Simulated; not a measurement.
# EuIn2Rh (Cmcm): the equilibrium volume, part 2 of 2

Aim: the volume at which the pressure of EuIn2Rh (Cmcm) vanishes.

DFT PBEsol, scalar-relativistic, plane waves, PAW.

## (3) Full relaxation

Input file input.yaml:

```yaml
crystal:
  lattice:
    - [2.20995444, -5.24116977, 0.0]
    - [2.20995444, 5.24116977, 0.0]
    - [0.0, 0.0, 8.03268417]
  atoms:
    - { symbol: Eu, position: [0.06234754, 0.93765246, 0.25], spin: 7.33 }
    - { symbol: Eu, position: [0.93765246, 0.06234754, 0.75], spin: 7.33 }
    - { symbol: In, position: [0.651075, 0.348925, 0.55225449] }
    - { symbol: In, position: [0.348925, 0.651075, 0.44774551] }
    - { symbol: In, position: [0.651075, 0.348925, 0.94774551] }
    - { symbol: In, position: [0.348925, 0.651075, 0.05225449] }
    - { symbol: Rh, position: [0.2147073, 0.7852927, 0.75] }
    - { symbol: Rh, position: [0.7852927, 0.2147073, 0.25] }
basis:
  ecutwfc: 420
kpoints:
  mp_grid: { grid: [8, 8, 4] }
hamiltonian:
  xc: pbesol
scf:
  occupations: { method: gaussian, width: 0.05 }
  lower_state_search: "off"
output:
  forces: true
  stress: true
  eigenvalues: true
  populations: true
  hubbard: { sites: [{ species: Eu, l: f }] }
magnetization:
  spin_polarized: true
relax:
  adjacent_minimum: "off"
  f_tol: 0.005
  max_steps: 80
  cell: { stress_tol: 0.05 }
```

The run is started by

```console
> dft run input.yaml --threads 8 --pin off --max-ram 14336MiB --backend cpu --events-out ev --progress --plain --runs-dir out
```

The log of the run:

```text
Warning: RAYON_NUM_THREADS=8 ignored (pool sized by the plan → 8); use --threads N
Eu: projections on atomic orbitals take those of the free atom [Kr 4d10] 4f7 5s2 5p6 5d0 6s2, of charge +0.00 (hamiltonian.pseudopotentials.projection_atoms); the dataset's partial waves leave at most 1.0e-3 of an orbital's norm unspanned inside its sphere
Engine: dft, aarch64-unknown-linux-gnu
Pseudopotentials: kind: paw
Pseudopotential: Eu, paw, valence charge 17, recommended cutoff 420 eV (normal), Eu.paw
Pseudopotential: In, paw, valence charge 13, recommended cutoff 420 eV (normal), In.paw
Pseudopotential: Rh, paw, valence charge 17, recommended cutoff 420 eV (normal), Rh.paw
Functional definition: PBEsol
  exchange = pbesol_x
  correlation = pbesol_c
Crystal: 8 atoms, lattice volume = 186.081 Å³
Basis set: ecut = 420 eV, 3689 PW (Γ), exchange–correlation on 80×80×108 points (8 copies of the dense FFT grid, shifted against one another)
Bands: 81, of which v1, the nominal top of the filled ones, is band 60 counted from 1 (59 counted from 0)
Symmetry: 8 space group operations
Space group: Cmcm (ITA 63), of the structure as read, at distance tolerance 5.7e-5 Å
Magnetic group: BNS 63.457 (UNI 555), of the structure as read, at distance tolerance 5.7e-5 Å
k-points: 63 of 256
Non-local potential: Eu, projectors of the file, l = 0: 3, l = 1: 2, l = 2: 2, l = 3: 3
Non-local potential: In, projectors of the file, l = 0: 2, l = 1: 2, l = 2: 2, l = 3: 2
Non-local potential: Rh, projectors of the file, l = 0: 3, l = 1: 2, l = 2: 2, l = 3: 1
PAW form: soft (Blöchl's): semilocal exchange-correlation on the pseudo side does not see the compensation charge
PAW frozen core: Eu, regenerated for the run's functional, and the local potential with it (the file was generated under x = pbe(κ = 0.804, μ = 0.2195149727645171), c = pbe(β = 0.06672455060314922))
PAW frozen core: In, regenerated for the run's functional, and the local potential with it (the file was generated under x = pbe(κ = 0.804, μ = 0.2195149727645171), c = pbe(β = 0.06672455060314922))
PAW frozen core: Rh, regenerated for the run's functional, and the local potential with it (the file was generated under x = pbe(κ = 0.804, μ = 0.2195149727645171), c = pbe(β = 0.06672455060314922))
PAW one-centre angular grid: Eu, 590 points (default); XC on 64 Gauss nodes
PAW one-centre angular grid: In, 590 points (default); XC on 64 Gauss nodes
PAW one-centre angular grid: Rh, 590 points (default); XC on 64 Gauss nodes
Initial density: superposition of atomic densities (chi_scale 0.1, normalization cell)
Starting moments: Σ|m| = 14.66 μB on 2 of 8 sites
Initial wavefunctions: pseudopotential atomic-orbital guess
Functional: x = pbesol(κ = 0.804, μ = 0.12345679012345678), c = pbesol(β = 0.046)
SCF iter   1: F=—  HF=-52109.782622 eV  |F-HF|=—  |Δ(HF+E_count)|=         —  Δρ=2.05e-1 (↑2.05e-1 ↓1.53e-1)  dr2=9.18e0  dr2_m=5.38e1  M=14.727 μB ∫|m|=15.204 μB  β_m=1.00  ethr=3.10e-3  ⟨swp⟩=6.0  Hψ=36287  notcnv=0  defer=3
preconditioner: auto → Kerker (q_TF=auto, 2.536 Å⁻¹)  [metal: Δε(μ)=0.021 eV  Ē_g=11.227 eV  σ=0.050 eV  W_gap=0.23  n_scr=54 (ndim 8)  ℏωp=27.2 eV  f_vac=0.000  D(μ)=2.49/eV (n_scr^D=12)]
spin=Collinear: Kerker preconditioning applied to the charge; magnetization (m = ρ↑ − ρ↓) channel mixes plain (no charge-response kernel on spin).
SCF iter   2: F=—  HF=-52097.311933 eV  |F-HF|=—  |Δ(HF+E_count)|=    1.25e1  Δρ=2.04e-2 (↑2.04e-2 ↓1.92e-2)  dr2=1.91e0  dr2_m=4.30e-1  M=13.982 μB ∫|m|=14.406 μB  β_m=1.00  ethr=3.10e-3  ⟨swp⟩=3.3  Hψ=24539  notcnv=0  defer=1033
SCF iter   3: F=—  HF=-52103.767360 eV  |F-HF|=—  |Δ(HF+E_count)|=    6.46e0  Δρ=1.78e-2 (↑1.78e-2 ↓9.48e-3)  dr2=1.65e0  dr2_m=7.25e-2  M=14.066 μB ∫|m|=14.443 μB  β_m=1.00  ethr=1.59e-3  ⟨swp⟩=2.7  Hψ=15723  notcnv=0  defer=1034
SCF iter   4: F=—  HF=-52108.139670 eV  |F-HF|=—  |Δ(HF+E_count)|=    4.37e0  Δρ=1.66e-1 (↑1.66e-1 ↓1.23e-2)  dr2=5.37e1  dr2_m=1.18e1  M=10.868 μB ∫|m|=11.268 μB  β_m=0.30  ethr=1.38e-3  ⟨swp⟩=4.7  Hψ=25772  notcnv=0  defer=1130
SCF iter   5: F=—  HF=-52110.036625 eV  |F-HF|=—  |Δ(HF+E_count)|=    1.90e0  Δρ=1.73e-2 (↑4.76e-3 ↓1.73e-2)  dr2=4.27e-1  dr2_m=1.78e-1  M=13.463 μB ∫|m|=13.872 μB  β_m=1.00  ethr=1.38e-3  ⟨swp⟩=4.0  Hψ=21350  notcnv=0  defer=1045
SCF iter   6: F=—  HF=-52110.731414 eV  |F-HF|=—  |Δ(HF+E_count)|=   6.95e-1  Δρ=9.20e-3 (↑9.20e-3 ↓6.06e-3)  dr2=3.41e-2  dr2_m=9.58e-2  M=13.804 μB ∫|m|=14.165 μB  β_m=1.00  ethr=3.56e-4  ⟨swp⟩=3.3  Hψ=16459  notcnv=0  defer=1054
SCF iter   7: F=—  HF=-52111.522094 eV  |F-HF|=—  |Δ(HF+E_count)|=   7.91e-1  Δρ=5.67e-3 (↑5.67e-3 ↓1.32e-3)  dr2=7.92e-2  dr2_m=9.81e-3  M=13.862 μB ∫|m|=14.216 μB  β_m=1.00  ethr=2.84e-5  ⟨swp⟩=2.8  Hψ=18245  notcnv=0  defer=1055
SCF iter   8: F=—  HF=-52112.121687 eV  |F-HF|=—  |Δ(HF+E_count)|=   6.00e-1  Δρ=5.89e-3 (↑5.89e-3 ↓1.22e-3)  dr2=5.03e-2  dr2_m=2.00e-2  M=13.644 μB ∫|m|=14.028 μB  β_m=0.30  ethr=2.84e-5  ⟨swp⟩=3.8  Hψ=19190  notcnv=0  defer=1060
Mixer restart at iter 8: flushing history
spin-set hold released at iteration 8 (site moments contracting): the magnetisation degrees of freedom join the quasi-Newton model from the next iteration; the mixer history was flushed
SCF iter   9: F=—  HF=-52112.376335 eV  |F-HF|=—  |Δ(HF+E_count)|=   2.55e-1  Δρ=9.50e-3 (↑9.50e-3 ↓1.51e-3)  dr2=2.08e-1  dr2_m=3.14e-2  M=13.908 μB ∫|m|=14.265 μB  β_m=0.65  ethr=2.84e-5  ⟨swp⟩=2.6  Hψ=16239  notcnv=0  defer=1070
SCF iter  10: F=—  HF=-52112.634964 eV  |F-HF|=—  |Δ(HF+E_count)|=   2.59e-1  Δρ=2.93e-2 (↑2.93e-2 ↓2.97e-3)  dr2=1.61e0  dr2_m=3.92e-1  M=13.231 μB ∫|m|=13.639 μB  β_m=0.39  ethr=2.84e-5  ⟨swp⟩=4.7  Hψ=21763  notcnv=0  defer=1083  recentre
SCF iter  11: F=—  HF=-52112.586364 eV  |F-HF|=—  |Δ(HF+E_count)|=   4.86e-2  Δρ=1.68e-3 (↑1.68e-3 ↓7.92e-4)  dr2=1.10e-2  dr2_m=6.67e-4  M=13.780 μB ∫|m|=14.140 μB  β_m=0.47  ethr=2.84e-5  ⟨swp⟩=3.6  Hψ=19251  notcnv=0  defer=1084
SCF iter  12: F=—  HF=-52112.599945 eV  |F-HF|=—  |Δ(HF+E_count)|=   1.36e-2  Δρ=3.94e-4 (↑2.72e-4 ↓3.94e-4)  dr2=3.74e-4  dr2_m=1.30e-4  M=13.749 μB ∫|m|=14.110 μB  β_m=0.66  ethr=9.17e-6  ⟨swp⟩=2.5  Hψ=15489  notcnv=0  defer=1085
SCF iter  13: F=—  HF=-52112.600166 eV  |F-HF|=—  |Δ(HF+E_count)|=   2.21e-4  Δρ=9.20e-4 (↑9.20e-4 ↓1.00e-4)  dr2=1.24e-3  dr2_m=4.14e-4  M=13.728 μB ∫|m|=14.093 μB  β_m=0.66  ethr=3.11e-7  ⟨swp⟩=2.0  Hψ=13673  notcnv=0  defer=1085
SCF iter  14: F=—  HF=-52112.600137 eV  |F-HF|=—  |Δ(HF+E_count)|=   2.83e-5  Δρ=6.49e-4 (↑6.49e-4 ↓7.01e-5)  dr2=8.29e-4  dr2_m=1.79e-4  M=13.731 μB ∫|m|=14.096 μB  β_m=0.83  ethr=3.11e-7  ⟨swp⟩=1.9  Hψ=10689  notcnv=0  defer=1085
SCF iter  15: F=—  HF=-52112.600108 eV  |F-HF|=—  |Δ(HF+E_count)|=   2.91e-5  Δρ=3.18e-4 (↑3.18e-4 ↓2.87e-5)  dr2=2.13e-4  dr2_m=4.11e-5  M=13.737 μB ∫|m|=14.100 μB  β_m=0.78  ethr=3.11e-7  ⟨swp⟩=1.0  Hψ=9149  notcnv=0  defer=1085
SCF iter  16: F=—  HF=-52112.600100 eV  |F-HF|=—  |Δ(HF+E_count)|=   8.00e-6  Δρ=1.98e-5 (↑1.98e-5 ↓6.02e-6)  dr2=1.81e-6  dr2_m=1.57e-7  M=13.742 μB ∫|m|=14.105 μB  β_m=0.87  ethr=1.78e-7  ⟨swp⟩=1.0  Hψ=9146  notcnv=0  defer=1085
SCF iter  17: F=—  HF=-52112.600225 eV  |F-HF|=—  |Δ(HF+E_count)|=   1.25e-4  Δρ=1.69e-5 (↑1.69e-5 ↓2.25e-6)  dr2=5.58e-7  dr2_m=1.17e-7  M=13.743 μB ∫|m|=14.106 μB  β_m=0.90  ethr=1.51e-9  ⟨swp⟩=1.9  Hψ=11233  notcnv=0  defer=1087
iter 18 did not close the SCF: its close was put off until two iterations running show no level that it waits for move by more than its bar (scf_convergence_deferred on its scf_iter line)
SCF iter  18: F=-52112.600225 eV  HF=-52112.600225 eV  |F-HF|=7.85e-8  |Δ(HF+E_count)|=   4.01e-8  Δρ=5.75e-6 (↑5.75e-6 ↓1.29e-6)  dr2=8.91e-8  dr2_m=1.36e-8  M=13.743 μB ∫|m|=14.106 μB  β_m=0.80  ethr=8.33e-11  ⟨swp⟩=11.6  Hψ=52555  notcnv=0
iter 19 did not close the SCF: its close was put off until two iterations running show no level that it waits for move by more than its bar (scf_convergence_deferred on its scf_iter line)
SCF iter  19: F=-52112.600225 eV  HF=-52112.600225 eV  |F-HF|=3.83e-8  |Δ(HF+E_count)|=   4.61e-9  Δρ=4.01e-6 (↑4.01e-6 ↓7.46e-7)  dr2=4.01e-8  dr2_m=6.70e-9  M=13.743 μB ∫|m|=14.106 μB  β_m=0.76  ethr=7.43e-11  ⟨swp⟩=2.3  Hψ=25561  notcnv=0
SCF iter  20: F=-52112.600225 eV  HF=-52112.600225 eV  |F-HF|=1.21e-9  |Δ(HF+E_count)|=   2.42e-9  Δρ=7.01e-7 (↑7.01e-7 ↓1.62e-7)  dr2=1.32e-9  dr2_m=2.08e-10  M=13.743 μB ∫|m|=14.106 μB  ethr=3.34e-11  ⟨swp⟩=2.0  Hψ=24855  notcnv=0
SCF 1 converged in 20 iterations: F = -52112.600225 eV  dr2 = 1.32e-9
relax step   1: F+E_penalty+E_count = -52112.60022486 eV  Δ(F+E_penalty+E_count) = +0.000e0 eV  max|allowed force component| = 3.925e-2 eV/Å  Δτ_max = 0.0000 Å  P = -3.658 GPa  Ω = 186.081 Å³  (20 SCF iters, dr2 threshold 1.00e-7 eV, accepted)
[... 23 lines left out ...]
relax step   2: F+E_penalty+E_count = -52112.65850842 eV  Δ(F+E_penalty+E_count) = -5.828e-2 eV  max|allowed force component| = 1.046e-1 eV/Å  Δτ_max = 0.0476 Å  P = +3.418 GPa  Ω = 169.665 Å³  energy of the carried Pulay correction = +6.855e-3 eV  (12 SCF iters, dr2 threshold 8.00e-7 eV, accepted)
[... 16 lines left out ...]
relax step   3: F+E_penalty+E_count = -52112.72468711 eV  Δ(F+E_penalty+E_count) = -6.618e-2 eV  max|allowed force component| = 1.418e-2 eV/Å  Δτ_max = 0.0152 Å  P = -0.297 GPa  Ω = 176.900 Å³  energy of the carried Pulay correction = +3.757e-3 eV  (10 SCF iters, dr2 threshold 8.00e-7 eV, accepted)
[... 14 lines left out ...]
relax step   4: F+E_penalty+E_count = -52112.72620277 eV  Δ(F+E_penalty+E_count) = -1.516e-3 eV  max|allowed force component| = 1.002e-2 eV/Å  Δτ_max = 0.0043 Å  P = -0.029 GPa  Ω = 176.204 Å³  energy of the carried Pulay correction = +4.050e-3 eV  (8 SCF iters, dr2 threshold 3.77e-7 eV, accepted)
[... 13 lines left out ...]
relax step   5: F+E_penalty+E_count = -52112.72659102 eV  Δ(F+E_penalty+E_count) = -3.883e-4 eV  max|allowed force component| = 2.853e-3 eV/Å  Δτ_max = 0.0044 Å  P = +0.013 GPa  Ω = 176.109 Å³  energy of the carried Pulay correction = +4.090e-3 eV  (8 SCF iters, dr2 threshold 1.77e-8 eV, accepted)
[... 15 lines left out ...]
relax step   6: F+E_penalty+E_count = -52112.72247017 eV  Δ(F+E_penalty+E_count) = +4.121e-3 eV  max|allowed force component| = 2.704e-3 eV/Å  Δτ_max = 0.0000 Å  P = +0.014 GPa  Ω = 176.109 Å³  stress off target by 3.83e-2 GPa  SCF on the basis re-selected at this cell (its energy is not comparable with the rows above)  (10 SCF iters)
basis re-selected at this cell: Δ(F+E_penalty+E_count) = +4.121e-3 eV, ΔP = +0.001 GPa vs the last step (what re-selecting the basis moved, of the pressure what is left beyond the Pulay correction that the steps carried, after the strain that the cell walked since its last selection, with what the two solves' SCF thresholds leave and, on support functions, any second-order correction that the steps lacked; it is no measure of the basis error at this ecutwfc). This SCF's stress stands 3.83e-2 GPa from its target on what of the cell is left free (relax.cell.stress_tol is 5.00e-2 GPa) and its largest allowed force component is 2.70e-3 eV/Å (relax.f_tol is 5.00e-3 eV/Å): within both
SCF converged after 10 iterations
Magnetization: 13.7111 μB (66.8556 up, 53.1444 down)
Absolute magnetization: 14.0653 μB (∫|ρ↑−ρ↓|, with the PAW one-centre terms)
Spin contamination: 0.1645 ħ² per cell (⟨S²⟩ above its minimum at these occupations)
Per-site moments (μB) at R_I (Å): [(6.624912108788201, 1.1826514738065974), (6.624912108788202, 1.1826514738065974), (-0.0005374629280537245, 1.1413085739192257), (-0.0005374629280542061, 1.141308573919226), (-0.0005374629280535503, 1.1413085739192257), (-0.0005374629280540353, 1.141308573919226), (-0.06086976660325429, 1.1413085739192257), (-0.0608697666032551, 1.141308573919226)]
Free energy (F): -52112.722470 eV
Harris-Foulkes:  -52112.722470 eV  (|F-HF|=7.28e-12)
Internal energy: -52112.714773 eV  (E = F + TS)
E sigma→0 (E₀):  -52112.718622 eV
Entropy (-TS):   -0.007697 eV (-0.962 meV/atom)
Fermi energy:    13.965227 eV
--- Per-component energies (eV) ---
  E_band       = -241.428844
  E_kinetic    = 2845.606258
  E_local      = -11896.227838  (includes V_loc(G=0)·N_el)
  E_nonlocal   = 3123.087160
  E_hartree    = 4625.844620
  E_xc         = -1657.275084
  E_vxc        = -1373.659636  (∫ρ·V_xc dr)
  E_paw        = -35950.390248  (= ΣΔE_a)
  E_vpaw       = -2191.925766  (= ΣTr[D̂ρ^β])
  E_aug_tail   = 0.001779  (compensation charges beyond the density's cutoff)
  E_ewald      = -13206.031092
  E_core_change = 2.669672  (= ΣΔE_core)
  E_smearing   = -0.007697  (= −TS)
  E_closure    = 0.000000  (closes the sum)
  Σ components = -52112.722470   (vs F -52112.722470, Δ=0.00e0)
--- Forces (eV/Å), atoms counted from 1 ---
  atom   1  Eu     0.00000000    -0.00202508    -0.00000000
  atom   2  Eu     0.00000000     0.00202508     0.00000000
  atom   3  In     0.00000000     0.00209021     0.00270416
  atom   4  In     0.00000000    -0.00209021    -0.00270416
  atom   5  In     0.00000000     0.00209021    -0.00270416
  atom   6  In     0.00000000    -0.00209021     0.00270416
  atom   7  Rh     0.00000000    -0.00025162     0.00000000
  atom   8  Rh     0.00000000     0.00025162    -0.00000000
  max |Σ_I F_I| component: 2.60e-18 eV/Å
--- Stress (GPa, compression-positive) ---
       -0.022772       0.000000      -0.000000
        0.000000       0.025556       0.000000
       -0.000000       0.000000       0.038280
  P = ⅓ Tr σ = 0.0137 GPa (0.137 kbar)
--- Band table (eV; the first three rows and the last of 126) ---
  k-point 0 ↑: bands = ["-63.6948", "-63.6948", "-31.6967", "-31.6958", "-31.6696", "-31.6696", "-31.6179", "-31.6177", "-27.1571", "-27.1527", "-6.0481", "-5.9408", "-5.9382", "-5.9188", "-5.8930", "-5.8807", "-0.4536", "-0.4425", "-0.4350", "-0.4267", "-0.3678", "-0.3587", "-0.3455", "-0.3446", "-0.3367", "-0.3182", "-0.2386", "-0.2365", "-0.2042", "-0.1974", "-0.1883", "-0.1784", "-0.1184", "-0.0979", "-0.0718", "-0.0622", "5.1131", "7.3582", "8.1120", "10.5512", "10.7512", "11.0334", "11.1011", "11.1796", "11.4212", "11.9253", "12.0479", "12.1587", "12.2921", "12.6363", "12.8793", "13.0882", "13.4495", "13.5718", "13.6394", "13.6424", "13.6446", "13.6760", "13.6823", "13.7057", "13.7220", "13.7260", "13.7974", "13.8027", "13.8527", "13.9200", "14.1224", "14.6190", "14.9234", "15.1101", "15.3181", "15.4830", "15.5393", "16.0718", "16.8206", "17.0887", "17.7512", "18.4917", "19.0852", "19.4971", "19.5373"]
[... 3 lines left out ...]
--- Relaxed structure (5 steps of the walk, 5 accepted, 1 SCFs on fresh bases) ---
  F+E_penalty+E_count = -52112.72247017 eV   max|allowed force component| = 2.704e-3 eV/Å   (the final SCF, on the basis selected at the relaxed cell)
  cell:  # Å, volume = 176.1087 Å³
    - [2.1634422818656263, -5.122273052027016, 0.0]
    - [2.1634422818656263, 5.122273052027016, 0.0]
    - [0.0, 0.0, 7.945892870421551]
  atoms:
    - { symbol: Eu, position: [0.06439937256863743, 0.9356006274313626, 0.25] }
    - { symbol: Eu, position: [0.9356006274313626, 0.06439937256863743, 0.75] }
    - { symbol: In, position: [0.6475991257585834, 0.35240087424141636, 0.5513528904053956] }
    - { symbol: In, position: [0.35240087424141636, 0.6475991257585834, 0.4486471095946044] }
    - { symbol: In, position: [0.6475991257585834, 0.35240087424141636, 0.9486471095946043] }
    - { symbol: In, position: [0.35240087424141636, 0.6475991257585834, 0.051352890405395604] }
    - { symbol: Rh, position: [0.21546015920312372, 0.7845398407968762, 0.75] }
    - { symbol: Rh, position: [0.7845398407968762, 0.21546015920312372, 0.25] }
--- Löwdin populations: 8 sites ---
  site symbol       q [e]    m [muB]
     0     Eu     16.9912     6.9162
     1     Eu     16.9912     6.9162
     2     In     12.9983     0.0002
     3     In     12.9983     0.0002
     4     In     12.9983     0.0002
     5     In     12.9983     0.0002
     6     Rh     16.9156    -0.0682
     7     Rh     16.9156    -0.0682
  spilling = 0.001608 (of n_electrons = 120.000000)
--- Occupation matrices: 2 shells (Löwdin-built; ε = 2.00e-2, provisional) ---
  Eu0 f_4F: site group C2v (mm2)
  Eu0 f_4F up     Tr n = 6.7341  λ = 0.932 0.950 0.957 0.965 0.973 0.977 0.981  [7× z3 0.14 A1(0.29)]
  Eu0 f_4F dn     Tr n = 0.0429  λ = 0.004 0.004 0.004 0.007 0.008 0.008 0.009  [7× z3 0.14 A1(0.29)]
  Eu1 f_4F: site group C2v (mm2)
  Eu1 f_4F up     Tr n = 6.7341  λ = 0.932 0.950 0.957 0.965 0.973 0.977 0.981  [7× z3 0.14 A1(0.29)]
  Eu1 f_4F dn     Tr n = 0.0429  λ = 0.004 0.004 0.004 0.007 0.008 0.008 0.009  [7× z3 0.14 A1(0.29)]
  Tr n, λ and their labels are of the run-group-symmetrised matrices; stabiliser: 8 of 16 elements of G0×{1,Θ} (closed), max defect 3.5e-15 at τ = 4.2e-3
```

Run time: 1.8 min. Hardware: 8 threads of Arm Neoverse V2, shared host; peak memory 1.8 GiB.

Relaxation path:

| step | energy from step 1 (meV/atom) | largest force component (eV/Å) | pressure (GPa) | volume (Å³/atom) |
| --- | --- | --- | --- | --- |
| 1 | 0.0 | 0.039 | -3.66 | 23.260 |
| 2 | -7.3 | 0.105 | 3.42 | 21.208 |
| 3 | -15.6 | 0.014 | -0.30 | 22.112 |
| 4 | -15.7 | 0.010 | -0.03 | 22.025 |
| 5 | -15.8 | 0.003 | 0.01 | 22.014 |
| 6 | -15.3 | 0.003 | 0.01 | 22.014 |

Step 1 is the start. Step 6 repeats the geometry before it on a plane-wave basis chosen anew for the final cell, which shifts the energy by +0.5 meV/atom.

In short: volume 22.014 Å³/atom, pressure 0.01 GPa, no gap, spin moments in the atoms' spheres Eu 6.62; Rh -0.06 μB.

## (4) The cell, before and after

The cell before and after:

| cell as typed | before | after | change |
| --- | --- | --- | --- |
| a (Å) | 5.688 | 5.560 | -2.2 % |
| b (Å) | 5.688 | 5.560 | -2.2 % |
| c (Å) | 8.033 | 7.946 | -1.1 % |
| γ (°) | 134.27 | 134.21 | -0.07° |
| volume (Å³/atom) | 23.260 | 22.014 | -5.4 % |
| shortest distance (Å) | 2.802 | 2.767 | -1.3 % |
| space group | Cmcm | Cmcm | same |

## (5) What came out

What follows sums up all 2 parts. Changes of volume or cell count from the first structure of part 1.

| quantity | value |
| --- | --- |
| volume | 22.014 Å³/atom |
| pressure | 0.01 GPa |
| conventional cell | a = 4.327 Å, b = 10.245 Å, c = 7.946 Å, α = 90.00°, β = 90.00°, γ = 90.00° |
| gap on the mesh | none (metal) |
| spin moments in spheres | Eu 6.62; Rh -0.06 μB |

Over the 2 runs shown the cell moved from 23.26 to 22.01 Å³/atom, a change of -5.4 %, where the pressure is zero within 0.01 GPa. No U acts on the 4f shell, so its levels can lie too near the Fermi level. Spin–orbit coupling is left out, though the cell holds Eu; it splits the 4f levels.
